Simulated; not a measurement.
# An interface of InP on GaAs

The task, for GaAs: strain InP to the base's plane, then build the interface, and read its line-up and energy.

The COD entry's cell or inner coordinates are ideal or old and differ from later refinements, so a difference from it is no clean test against experiment.

Program: an electronic-structure code. Level of theory: DFT r2SCAN, scalar-relativistic, plane waves, PAW. These are calculated values, not measurements.

2 further runs of the same task are left out: 2 set aside as unsound or not needed.

### Step 1. The system as given

The structure is cubic, space group F-43m (No. 216). Conventional cell: a = 5.666 Å, b = 5.666 Å, c = 5.666 Å, α = 90.00°, β = 90.00°, γ = 90.00°. Ga (site symmetry -43m) is surrounded by 4 As at 2.45 Å. As (site symmetry -43m) has 4 Ga at 2.45 Å as nearest neighbours.

Structure file:

```
Ga As
1.0
     0.00000    2.83320    2.83320
     2.83320    0.00000    2.83320
     2.83320    2.83320    0.00000
Ga As
1 1
Direct
  0.00000 0.00000 0.00000
  0.75000 0.75000 0.75000
```

This cell was relaxed beforehand with the same method: volume 22.74 Å³/atom, gap on the mesh 0.96 eV.

### Step 2. The film's bulk: InP

Relaxed beforehand at this level: -3185.8690 eV/atom, gap on the mesh 1.03 eV.

```xyz
2
Lattice="0.0000 -2.9536 -2.9536 2.9536 0.0000 -2.9536 2.9536 -2.9536 0.0000" Properties=species:S:1:pos:R:3 pbc="T T T"
In    0.0000    0.0000    0.0000
P     4.4304   -4.4304   -4.4304
```


### Step 3. The film's bulk on the base's lattice

The (111) plane of InP is fitted to the (111) plane of GaAs, a strain of -4.1 % along x and -4.1 % along y; the third vector and the atoms relax.

input.yaml

```yaml
crystal:
  lattice:
    - [4.006755031, 0.0, 0.0]
    - [-2.0033775155, 3.4699516436, 0.0]
    - [2.0033775155, -1.1566505479, 3.5850866469]
  atoms:
    - { symbol: In, position: [0.0, 0.0, 0.0] }
    - { symbol: P, position: [0.75, 0.25, 0.75] }
basis:
  ecutwfc: 500
kpoints:
  mp_grid: { grid: [9, 9, 8] }
hamiltonian:
  xc: r2scan
scf:
  occupations: { method: gaussian, width: 0.02 }
output:
  forces: true
  stress: true
  eigenvalues: true
relax:
  adjacent_minimum: "off"
  f_tol: 0.01
  max_steps: 50
  cell: { fix: [a, b, gamma], stress_tol: 0.1 }
```

On the command line:

```
$ dft run input.yaml --threads 2 --pin off --max-ram 5120MiB --backend cpu --events-out ev --progress --plain --runs-dir out
```

Log:

```text
Warning: crystal.symmetry: narrowed to the stabiliser of the k-point mesh — unitary ops 6 → 2; excluded 4 operations that carry a point of the 9×9×8 mesh (shift [0, 0, 0]) off the mesh (the run samples exactly the mesh kpoints.mp_grid names, as under crystal.symmetry.detect: false, and its converged state has the mesh's symmetry, not the crystal's; ε∞, the Born charges and the force constants of a linear response (`dielectric:` by the response, `phonons.method: dfpt`) are averaged over those of the crystal's operations that the state keeps within a tolerance, where `mesh_tensors`, `unaveraged_element` or `gamma_mean_max_change_ev_ang2` stands beside them; a row that `dielectric.field_direction` solves alone is averaged likewise, with nothing beside; a Γ-centred mesh of equal divisions is mapped onto itself by every operation and keeps the whole group, as does a half-shifted one under kpoints.further_shifts: images)
Warning: RAYON_NUM_THREADS=2 ignored (pool sized by the plan → 2); use --threads N
Engine: dft, x86_64-unknown-linux-gnu
Pseudopotentials: kind: paw
Pseudopotential: In, paw, valence charge 13, recommended cutoff 500 eV (meta_gga), In.paw
Pseudopotential: P, paw, valence charge 5, recommended cutoff 500 eV (meta_gga), P.paw
Functional definition: r2SCAN
  parameter k0 = 0.174
  parameter k1 = 0.065
  parameter a1 = 4.9479
  exchange = r2scan_x(k0 = k0, k1 = k1, a1 = a1)
  correlation = r2scan_c
Crystal: 2 atoms, lattice volume = 49.844 Å³
Basis set: ecut = 500 eV, 1297 PW (Γ), exchange–correlation on 120×120×128 points (64 copies of the dense FFT grid, shifted against one another)
Bands: 13, of which v1, the nominal top of the filled ones, is band 9 counted from 1 (8 counted from 0)
Symmetry: 2 space group operations
k-points: 185 of 648 (time reversal used)
Non-local potential: In, projectors of the file, l = 0: 2, l = 1: 2, l = 2: 2, l = 3: 2
Non-local potential: P, projectors of the file, l = 0: 2, l = 1: 2, l = 2: 2
PAW form: soft (Blöchl's): semilocal exchange-correlation on the pseudo side does not see the compensation charge
PAW frozen core: In, regenerated for the run's functional (the file was generated under x = pbe(κ = 0.804, μ = 0.2195149727645171), c = pbe(β = 0.06672455060314922))
PAW frozen core: P, regenerated for the run's functional (the file was generated under x = pbe(κ = 0.804, μ = 0.2195149727645171), c = pbe(β = 0.06672455060314922))
PAW one-centre angular grid: In, 590 points (default); XC on 289 of its mesh's 2783 points in the sphere
PAW one-centre angular grid: P, 302 points (default); XC on 160 Gauss nodes
Initial density: superposition of atomic densities (neutral atoms: chi_scale 0, normalization atom), corrected by the library's trained network
Initial wavefunctions: pseudopotential atomic-orbital guess
Functional: x = r2scan, c = r2scan; τ floored in thin density (d = 2e-4 eV/Å³)
SCF iter   1: F=—  HF=-6371.593423 eV  |F-HF|=—  |Δ(HF+E_count)|=         —  Δρ=6.84e-3  dr2=1.67e-2  dr2_τ=1.22e-2  ethr=1.77e-3  ⟨swp⟩=6.2  Hψ=16773  notcnv=0
preconditioner: auto → none  [insulator: Δε(μ)=0.836 eV  Ē_g=15.607 eV  σ=0.020 eV  W_gap=1.00  n_scr=14 (ndim 8)  ℏωp=22.3 eV  f_vac=0.018  D(μ)=0.00/eV (n_scr^D=0)  ε∞_Penn≈3.0]
SCF iter   2: F=—  HF=-6371.602605 eV  |F-HF|=—  |Δ(HF+E_count)|=   9.18e-3  Δρ=1.88e-3  dr2=1.89e-3  dr2_τ=1.05e-4  ethr=9.30e-5  ⟨swp⟩=3.0  Hψ=6993  notcnv=0
SCF iter   3: F=—  HF=-6371.602653 eV  |F-HF|=—  |Δ(HF+E_count)|=   4.83e-5  Δρ=1.10e-3  dr2=3.46e-4  dr2_τ=1.09e-5  ethr=1.05e-5  ⟨swp⟩=3.0  Hψ=4791  notcnv=0
SCF iter   4: F=—  HF=-6371.602747 eV  |F-HF|=—  |Δ(HF+E_count)|=   9.38e-5  Δρ=5.21e-4  dr2=8.58e-5  dr2_τ=1.74e-6  ethr=1.92e-6  ⟨swp⟩=1.9  Hψ=2819  notcnv=0
SCF iter   5: F=—  HF=-6371.602757 eV  |F-HF|=—  |Δ(HF+E_count)|=   9.25e-6  Δρ=1.12e-4  dr2=3.64e-6  dr2_τ=8.26e-8  ethr=4.77e-7  ⟨swp⟩=2.3  Hψ=4074  notcnv=0
SCF iter   6: F=-6371.602757 eV  HF=-6371.602757 eV  |F-HF|=1.47e-8  |Δ(HF+E_count)|=   7.65e-7  Δρ=1.65e-5  dr2=9.36e-8  dr2_τ=3.51e-9  ethr=5.56e-10  ⟨swp⟩=5.7  Hψ=14678  notcnv=0
SCF 1 converged in 6 iterations: F = -6371.602757 eV  dr2 = 9.36e-8
relax step   1: F+E_penalty+E_count = -6371.60275731 eV  Δ(F+E_penalty+E_count) = +0.000e0 eV  max|allowed force component| = 7.008e-1 eV/Å  Δτ_max = 0.0000 Å  P = +3.397 GPa  Ω = 49.844 Å³  fix = [a, b, gamma]  reactions: a +7.559, b +7.559 GPa; gamma -4.365 GPa/rad  (6 SCF iters, dr2 threshold 1.00e-7 eV, accepted)
Crystal: 2 atoms, lattice volume = 47.925 Å³
Basis set: ecut = 500 eV, 1255 PW (Γ), exchange–correlation on 120×120×128 points (64 copies of the dense FFT grid, shifted against one another)
Initial density: handed on by an earlier stage of this run
Initial wavefunctions: those handed on with the density
iter 1 solved again at ethr=6.12e-5 eV; its pass at ethr=3.10e-3 eV (dr2=1.10e-2 eV) is discarded
SCF iter   1: F=—  HF=-6371.579264 eV  |F-HF|=—  |Δ(HF+E_count)|=         —  Δρ=4.97e-3  dr2=1.17e-2  dr2_τ=6.77e-2  ethr=6.12e-5  ⟨swp⟩=2.0  Hψ=19995  notcnv=0
preconditioner: auto → none  [insulator: Δε(μ)=1.089 eV  Ē_g=15.687 eV  σ=0.020 eV  W_gap=1.00  n_scr=14 (ndim 8)  ℏωp=22.8 eV  f_vac=0.003  D(μ)=0.00/eV (n_scr^D=0)  ε∞_Penn≈3.1]
SCF iter   2: F=—  HF=-6371.648793 eV  |F-HF|=—  |Δ(HF+E_count)|=   6.95e-2  Δρ=1.94e-3  dr2=1.74e-3  dr2_τ=2.31e-4  ethr=6.12e-5  ⟨swp⟩=3.3  Hψ=5617  notcnv=0
SCF iter   3: F=—  HF=-6371.648925 eV  |F-HF|=—  |Δ(HF+E_count)|=   1.32e-4  Δρ=9.61e-4  dr2=2.38e-4  dr2_τ=1.07e-5  ethr=9.68e-6  ⟨swp⟩=3.0  Hψ=4799  notcnv=0
SCF iter   4: F=—  HF=-6371.649064 eV  |F-HF|=—  |Δ(HF+E_count)|=   1.40e-4  Δρ=3.19e-4  dr2=4.84e-5  dr2_τ=1.19e-6  ethr=1.32e-6  ⟨swp⟩=2.8  Hψ=3907  notcnv=0
SCF iter   5: F=—  HF=-6371.649069 eV  |F-HF|=—  |Δ(HF+E_count)|=   4.42e-6  Δρ=5.90e-5  dr2=1.28e-6  dr2_τ=5.83e-8  ethr=2.69e-7  ⟨swp⟩=2.6  Hψ=3851  notcnv=0
SCF iter   6: F=-6371.649069 eV  HF=-6371.649069 eV  |F-HF|=1.50e-8  |Δ(HF+E_count)|=   3.32e-7  Δρ=1.95e-5  dr2=1.32e-7  dr2_τ=5.40e-9  ethr=1.11e-9  ⟨swp⟩=7.9  Hψ=13336  notcnv=0
SCF 2 converged in 6 iterations: F = -6371.649069 eV  dr2 = 1.32e-7
relax step   2: F+E_penalty+E_count = -6371.64906923 eV  Δ(F+E_penalty+E_count) = -4.631e-2 eV  max|allowed force component| = 2.179e-1 eV/Å  Δτ_max = 0.0464 Å  P = +5.639 GPa  Ω = 47.925 Å³  energy of the carried Pulay correction = +1.919e-4 eV  fix = [a, b, gamma]  reactions: a +6.922, b +6.922 GPa; gamma -3.998 GPa/rad  (6 SCF iters, dr2 threshold 2.00e-7 eV, accepted)
Crystal: 2 atoms, lattice volume = 48.871 Å³
Basis set: ecut = 500 eV, 1267 PW (Γ), exchange–correlation on 120×120×128 points (64 copies of the dense FFT grid, shifted against one another)
iter 1 solved again at ethr=6.55e-6 eV; its pass at ethr=3.10e-3 eV (dr2=1.18e-3 eV) is discarded
SCF iter   1: F=—  HF=-6371.646469 eV  |F-HF|=—  |Δ(HF+E_count)|=         —  Δρ=1.29e-3  dr2=1.23e-3  dr2_τ=4.36e-3  ethr=6.55e-6  ⟨swp⟩=2.2  Hψ=20033  notcnv=0
preconditioner: auto → none  [insulator: Δε(μ)=0.982 eV  Ē_g=15.580 eV  σ=0.020 eV  W_gap=1.00  n_scr=14 (ndim 8)  ℏωp=22.5 eV  f_vac=0.012  D(μ)=0.00/eV (n_scr^D=0)  ε∞_Penn≈3.1]
SCF iter   2: F=—  HF=-6371.655451 eV  |F-HF|=—  |Δ(HF+E_count)|=   8.98e-3  Δρ=6.87e-4  dr2=2.63e-4  dr2_τ=1.38e-5  ethr=6.55e-6  ⟨swp⟩=3.0  Hψ=5308  notcnv=0
SCF iter   3: F=—  HF=-6371.655430 eV  |F-HF|=—  |Δ(HF+E_count)|=   2.16e-5  Δρ=2.60e-4  dr2=1.92e-5  dr2_τ=1.36e-6  ethr=1.46e-6  ⟨swp⟩=2.2  Hψ=3170  notcnv=0
SCF iter   4: F=—  HF=-6371.655440 eV  |F-HF|=—  |Δ(HF+E_count)|=   9.65e-6  Δρ=9.56e-5  dr2=2.77e-6  dr2_τ=1.02e-7  ethr=1.07e-7  ⟨swp⟩=3.0  Hψ=4430  notcnv=0
SCF iter   5: F=—  HF=-6371.655442 eV  |F-HF|=—  |Δ(HF+E_count)|=   2.10e-6  Δρ=2.23e-5  dr2=2.29e-7  dr2_τ=6.12e-9  ethr=1.54e-8  ⟨swp⟩=3.0  Hψ=4164  notcnv=0
SCF iter   6: F=-6371.655442 eV  HF=-6371.655442 eV  |F-HF|=2.34e-9  |Δ(HF+E_count)|=   6.21e-9  Δρ=3.88e-6  dr2=4.09e-9  dr2_τ=2.44e-10  ethr=1.11e-9  ⟨swp⟩=6.3  Hψ=12249  notcnv=0
SCF 3 converged in 6 iterations: F = -6371.655442 eV  dr2 = 4.09e-9
relax step   3: F+E_penalty+E_count = -6371.65544163 eV  Δ(F+E_penalty+E_count) = -6.372e-3 eV  max|allowed force component| = 4.898e-2 eV/Å  Δτ_max = 0.0050 Å  P = +3.975 GPa  Ω = 48.871 Å³  energy of the carried Pulay correction = +9.635e-5 eV  fix = [a, b, gamma]  reactions: a +6.452, b +6.452 GPa; gamma -3.728 GPa/rad  (6 SCF iters, dr2 threshold 2.00e-7 eV, accepted)
Crystal: 2 atoms, lattice volume = 48.626 Å³
iter 1 solved again at ethr=2.21e-7 eV; its pass at ethr=3.10e-3 eV (dr2=3.97e-5 eV) is discarded
SCF iter   1: F=—  HF=-6371.655729 eV  |F-HF|=—  |Δ(HF+E_count)|=         —  Δρ=2.84e-4  dr2=5.89e-5  dr2_τ=2.34e-4  ethr=2.21e-7  ⟨swp⟩=3.7  Hψ=19652  notcnv=0
preconditioner: auto → none  [insulator: Δε(μ)=1.004 eV  Ē_g=15.606 eV  σ=0.020 eV  W_gap=1.00  n_scr=14 (ndim 8)  ℏωp=22.6 eV  f_vac=0.008  D(μ)=0.00/eV (n_scr^D=0)  ε∞_Penn≈3.1]
SCF iter   2: F=—  HF=-6371.656286 eV  |F-HF|=—  |Δ(HF+E_count)|=   5.58e-4  Δρ=1.67e-4  dr2=1.51e-5  dr2_τ=3.96e-7  ethr=2.21e-7  ⟨swp⟩=2.0  Hψ=4742  notcnv=0
SCF iter   3: F=—  HF=-6371.656286 eV  |F-HF|=—  |Δ(HF+E_count)|=   3.80e-8  Δρ=6.02e-5  dr2=1.85e-6  dr2_τ=1.14e-7  ethr=8.37e-8  ⟨swp⟩=2.0  Hψ=3135  notcnv=0
SCF iter   4: F=-6371.656286 eV  HF=-6371.656286 eV  |F-HF|=8.57e-8  |Δ(HF+E_count)|=   1.33e-7  Δρ=2.15e-5  dr2=1.28e-7  dr2_τ=6.01e-9  ethr=1.11e-9  ⟨swp⟩=4.8  Hψ=13907  notcnv=0
SCF 4 converged in 4 iterations: F = -6371.656286 eV  dr2 = 1.28e-7
relax step   4: F+E_penalty+E_count = -6371.65628615 eV  Δ(F+E_penalty+E_count) = -8.445e-4 eV  max|allowed force component| = 8.925e-3 eV/Å  Δτ_max = 0.0001 Å  P = +4.389 GPa  Ω = 48.626 Å³  energy of the carried Pulay correction = +1.209e-4 eV  fix = [a, b, gamma]  reactions: a +6.621, b +6.621 GPa; gamma -3.825 GPa/rad  (4 SCF iters, dr2 threshold 2.00e-7 eV, accepted)
Initial wavefunctions: pseudopotential atomic-orbital guess (no wavefunctions were taken with the density)
iter 1 solved again at ethr=1.09e-6 eV; its pass at ethr=3.10e-3 eV (dr2=1.96e-4 eV) is discarded
SCF iter   1: F=—  HF=-6371.656179 eV  |F-HF|=—  |Δ(HF+E_count)|=         —  Δρ=2.60e-5  dr2=1.39e-7  dr2_τ=1.31e-7  ethr=1.09e-6  ⟨swp⟩=3.0  Hψ=22989  notcnv=0
eigensolver tolerance schedule: the retry pair's looser diagonalisation over-reported the residual by 1403.33 of it (diagonalisation noise at 0.97 of the residual, at the tolerance the schedule requests for it); recorded, not acted on — ethr = c·dr2/N_el stays at c = 1.0e-1
preconditioner: auto → none  [insulator: Δε(μ)=1.011 eV  Ē_g=15.606 eV  σ=0.020 eV  W_gap=1.00  n_scr=14 (ndim 8)  ℏωp=22.6 eV  f_vac=0.009  D(μ)=0.00/eV (n_scr^D=0)  ε∞_Penn≈3.1]
SCF iter   2: F=—  HF=-6371.656180 eV  |F-HF|=—  |Δ(HF+E_count)|=   5.75e-7  Δρ=1.47e-5  dr2=3.88e-8  dr2_τ=5.54e-9  ethr=7.74e-10  ⟨swp⟩=2.9  Hψ=4599  notcnv=0
SCF iter   3: F=—  HF=-6371.656180 eV  |F-HF|=—  |Δ(HF+E_count)|=   7.40e-8  Δρ=4.77e-6  dr2=1.06e-8  dr2_τ=4.35e-10  ethr=2.16e-10  ⟨swp⟩=2.0  Hψ=4100  notcnv=0
SCF iter   4: F=—  HF=-6371.656180 eV  |F-HF|=—  |Δ(HF+E_count)|=  2.28e-10  Δρ=1.07e-6  dr2=3.00e-10  dr2_τ=3.23e-11  ethr=5.91e-11  ⟨swp⟩=2.0  Hψ=4016  notcnv=0
SCF iter   5: F=-6371.656180 eV  HF=-6371.656180 eV  |F-HF|=1.55e-11  |Δ(HF+E_count)|=  1.24e-10  Δρ=3.40e-7  dr2=3.55e-11  dr2_τ=1.97e-12  ethr=1.00e-12  ⟨swp⟩=5.9  Hψ=11136  notcnv=0
SCF 5 converged in 5 iterations: F = -6371.656180 eV  dr2 = 3.55e-11
relax step   5: F+E_penalty+E_count = -6371.65617979 eV  Δ(F+E_penalty+E_count) = +1.064e-4 eV  max|allowed force component| = 9.113e-3 eV/Å  Δτ_max = 0.0000 Å  P = +4.387 GPa  Ω = 48.626 Å³  fix = [a, b, gamma]  reactions: a +6.620, b +6.620 GPa; gamma -3.825 GPa/rad  stress off target by 7.95e-2 GPa on what of the cell is left free  SCF on the basis re-selected at this cell (its energy is not comparable with the rows above)  (5 SCF iters)
basis re-selected at this cell: Δ(F+E_penalty+E_count) = +1.064e-4 eV, ΔP = -0.002 GPa vs the last step (what re-selecting the basis moved, of the pressure what is left beyond the Pulay correction that the steps carried, after the strain that the cell walked since its last selection, with what the two solves' SCF thresholds leave and, on support functions, any second-order correction that the steps lacked; it is no measure of the basis error at this ecutwfc). This SCF's stress stands 7.95e-2 GPa from its target on what of the cell is left free (relax.cell.stress_tol is 1.00e-1 GPa) and its largest allowed force component is 9.11e-3 eV/Å (relax.f_tol is 1.00e-2 eV/Å): within both
SCF converged after 5 iterations
Free energy (F): -6371.656180 eV
Harris-Foulkes:  -6371.656180 eV  (|F-HF|=1.55e-11)
Internal energy: -6371.656180 eV  (E = F + TS)
E sigma→0 (E₀):  -6371.656180 eV
Fermi energy:    7.959689 eV
--- Per-component energies (eV) ---
  E_band       = -55.050707
  E_kinetic    = 314.563193
  E_local      = -1378.299717  (includes V_loc(G=0)·N_el)
  E_nonlocal   = 401.749210
  E_hartree    = 545.602797
  E_xc         = -259.628268
  E_vxc        = -172.102650  (∫ρ·V_xc dr)
  E_paw        = -4761.405763  (= ΣΔE_a)
  E_vpaw       = -322.410559  (= ΣTr[D̂ρ^β])
  E_aug_tail   = 0.000008  (compensation charges beyond the density's cutoff)
  E_vtau       = 10.244057  (kinetic-family band-sum trace: ∫τ·v_τ [+ j·A + Jᵃ·Aᵃ] dr)
  E_ewald      = -1235.112344
  E_core_change = 0.874704  (= ΣΔE_core)
  E_smearing   = -0.000000  (= −TS)
  E_closure    = -0.000000  (closes the sum)
  Σ components = -6371.656180   (vs F -6371.656180, Δ=0.00e0)
--- Forces (eV/Å), atoms counted from 1 ---
  atom   1  In     0.00000267    -0.00000154     0.00911370
  atom   2  P     -0.00000435     0.00000251    -0.00911290
  max |Σ_I F_I| component: 1.67e-6 eV/Å
--- Stress (GPa, compression-positive) ---
        6.618985       0.001970       0.000303
        0.001970       6.621259      -0.000175
        0.000303      -0.000175      -0.079531
  P = ⅓ Tr σ = 4.3869 GPa (43.869 kbar)
--- Band table (eV; the first three rows and the last of 185) ---
  k-point 0: bands = ["-7.5145", "-7.5144", "-7.5107", "-7.3280", "-7.3279", "-4.9699", "6.8943", "7.4539", "7.4540", "8.4651", "11.3959", "11.9761", "11.9767"]
  k-point 1: bands = ["-7.5287", "-7.5076", "-7.5075", "-7.3275", "-7.3275", "-4.7936", "5.3402", "7.2796", "7.2797", "9.6421", "11.5562", "12.2431", "12.2436"]
  k-point 2: bands = ["-7.5692", "-7.4924", "-7.4924", "-7.3249", "-7.3249", "-4.3043", "3.3255", "6.9221", "6.9223", "10.0543", "12.6830", "12.6833", "12.7947"]
  k-point 184: bands = ["-7.7312", "-7.4017", "-7.3969", "-7.3746", "-7.2883", "-2.3180", "1.2866", "4.1084", "5.1104", "9.6738", "10.2395", "16.0962", "16.5511"]
--- Relaxed structure (4 steps of the walk, 4 accepted, 1 SCFs on fresh bases) ---
  F+E_penalty+E_count = -6371.65617979 eV   max|allowed force component| = 9.113e-3 eV/Å   (the final SCF, on the basis selected at the relaxed cell)
  cell:  # Å, volume = 48.6258 Å³
    - [4.00675502734096, 2.1168458332184924e-9, 0.00017141009163097013]
    - [-2.0033775118372366, 3.4699516414767073, -0.000171410075499541]
    - [2.003530884060594, -1.1567390952583723, 3.497557522922049]
  atoms:
    - { symbol: In, position: [-0.0038664573044521517, 0.0038664573044521495, 0.01159158214617656] }
    - { symbol: P, position: [0.7538664573044525, 0.2461335426955478, 0.7384084178538234] }
```

Wall time 67 s (2 threads of AMD EPYC 7R43 (Zen 3), shared host); peak memory 0.7 GiB.

Relaxation path:

| step | energy from step 1 (eV/cell) | largest force component (eV/Å) | pressure (GPa) | volume (Å³) |
| --- | --- | --- | --- | --- |
| 1 | 0.0000 | 0.7008 | 3.40 | 49.84 |
| 2 | -0.0463 | 0.2179 | 5.64 | 47.92 |
| 3 | -0.0527 | 0.0490 | 3.97 | 48.87 |
| 4 | -0.0535 | 0.0089 | 4.39 | 48.63 |
| 5 | -0.0534 | 0.0091 | 4.39 | 48.63 |

Step 1 is the start. Step 5 repeats the geometry before it on a plane-wave basis chosen anew for that cell, so its energy need not be comparable with the rows above.

Lengths and angles in the start's conventional setting:

|  | before | after | change |
| --- | --- | --- | --- |
| a (Å) | 4.007 | 4.007 | 0.0 % |
| b (Å) | 4.007 | 4.007 | 0.0 % |
| c (Å) | 10.755 | 10.492 | -2.4 % |
| volume (Å³/atom) | 24.92 | 24.31 | -2.4 % |
| shortest distance (Å) | 2.481 | 2.503 | +0.9 % |
| space group (0.01 Å) | R3m | R3m | same |

(Continued in part 2 of 3.)
